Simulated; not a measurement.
A first try at a test of the smearing width of CrB2, space group P6/mmm, using the DFT code, driven from Python.

The script reads `crb2.cif`:
```cif
data_CrB2
_cell_length_a 2.970000
_cell_length_b 2.970000
_cell_length_c 3.070000
_cell_angle_alpha 90.00000
_cell_angle_beta 90.00000
_cell_angle_gamma 120.00000
_symmetry_space_group_name_H-M 'P 1'
_symmetry_Int_Tables_number 1
loop_
_symmetry_equiv_pos_as_xyz
'x, y, z'
loop_
_atom_site_label
_atom_site_type_symbol
_atom_site_fract_x
_atom_site_fract_y
_atom_site_fract_z
Cr1 Cr    0.000000    0.000000    0.000000
B2 B    0.333333    0.666667    0.500000
B3 B    0.666667    0.333333    0.500000
```

`smear_crb2.py`
```python
import csv

import dft
from ase.io import read

SCF_TOL = 1e-10
ECUT = 550
KSPACING = 0.22
XC = "lda"

atoms = read("crb2.cif")
crb2 = dft.Crystal.from_ase(atoms).moments(Cr=2.1)

calc = (
    crb2.calculation()
    .scf(tolerance=SCF_TOL)
    .basis(ECUT)
    .kpoints(spacing=KSPACING)
    .spin("collinear")
    .functional(XC)
)

rows = []
for value in [0.3, 0.2, 0.1, 0.05]:
    r = calc.occupations("cold", width=value).run(threads=1, pin="off").report
    rows.append((value, r["etot"] / len(r["lattice"]["sites"]), r["n_iterations"], r["magnetization_mub"], r["n_kpoints"]))

with open("smear.csv", "w", newline="") as handle:
    writer = csv.writer(handle)
    writer.writerow(["width (eV)", "F/atom (eV)", "iterations", "moment (muB)", "k-points"])
    writer.writerows([round(v, 5) if isinstance(v, float) else v for v in row] for row in rows)

for row in rows[:-1]:
    shift = 1000 * (row[1] - rows[-1][1])
    print(f"{row[0]}: {shift:+.2f} meV/atom" + ("  (within 1 meV)" if abs(shift) < 1 else ""))
```

`python smear_crb2.py` gives:
```text
DeckWarning: the atoms were moved onto the symmetric positions of the space group found under crystal.symmetry.tolerance 1.0e-5 (fractional; no operation is sought that the atoms, as they stand in a round, miss by more than twice it, and no atom is moved by as much as it), and the run uses the moved positions. Before a round's move an operation carried an atom to 2.97e-6 Å from where it should land, the largest such distance. Atom 1 (counting from 0) moved farthest, by 1.71e-6 Å; the longest move in fractions of the cell, of whichever atom, is 0.04 of the tolerance, in 1 round. To run the atoms as typed, lower crystal.symmetry.tolerance until the operations that they miss are no longer found, or set crystal.symmetry.detect: false (a key that needs symmetry detection or time reversal refuses this as the deck is read). The positions used, in the order of the run's atom list: position: [0.0, 0.0, 0.0]; position: [0.3333333333333333, 0.6666666666666666, 0.5]; position: [0.6666666666666666, 0.3333333333333333, 0.5];
Traceback (most recent call last):
  File "smear_crb2.py", line 26, in <module>
    rows.append((value, r["etot"] / len(r["lattice"]["sites"]), r["n_iterations"], r["magnetization_mub"], r["n_kpoints"]))
                        ~^^^^^^^^
KeyError: 'etot'
```
(Warnings from the package without file and line.)

Find the fault and give the corrected script.

The fault: the report has no such key (the free energy stands under free_energy_ev). Mended:

```diff
--- before
+++ after
@@ -25,3 +25,3 @@
     r = calc.occupations("cold", width=value).run(threads=1, pin="off").report
-    rows.append((value, r["etot"] / len(r["lattice"]["sites"]), r["n_iterations"], r["magnetization_mub"], r["n_kpoints"]))
+    rows.append((value, r["free_energy_ev"] / len(r["lattice"]["sites"]), r["n_iterations"], r["magnetization_mub"], r["n_kpoints"]))
```

With that change:

```console
$ python smear_crb2.py
DeckWarning: the atoms were moved onto the symmetric positions of the space group found under crystal.symmetry.tolerance 1.0e-5 (fractional; no operation is sought that the atoms, as they stand in a round, miss by more than twice it, and no atom is moved by [...]
0.3: -1.94 meV/atom
0.2: -0.55 meV/atom  (within 1 meV)
0.1: -0.00 meV/atom  (within 1 meV)
```
(Warnings from the package without file and line, shortened.)

It writes `smear.csv`:
```csv
width (eV),F/atom (eV),iterations,moment (muB),k-points
0.3,-1207.87023,19,0.74729,114
0.2,-1207.86884,19,0.77115,114
0.1,-1207.8683,17,0.84515,114
0.05,-1207.86829,17,0.90417,114
```

What to keep in mind:
- The magnetic order follows from the starting moments and needn't be the lowest.
- The overall sign of a collinear moment is arbitrary, and semilocal functionals can give small moments to compounds that are paramagnetic.
- The narrowest width needs the finest mesh, so the last row is no converged reference.
- The starting cell is as deposited in a crystallographic database; the results hold for this polymorph, which needn't be the stable one.
- Wall time of the script: 50 s on 1 thread of Arm Neoverse V2, on a shared host, peak memory 0.5 GiB.
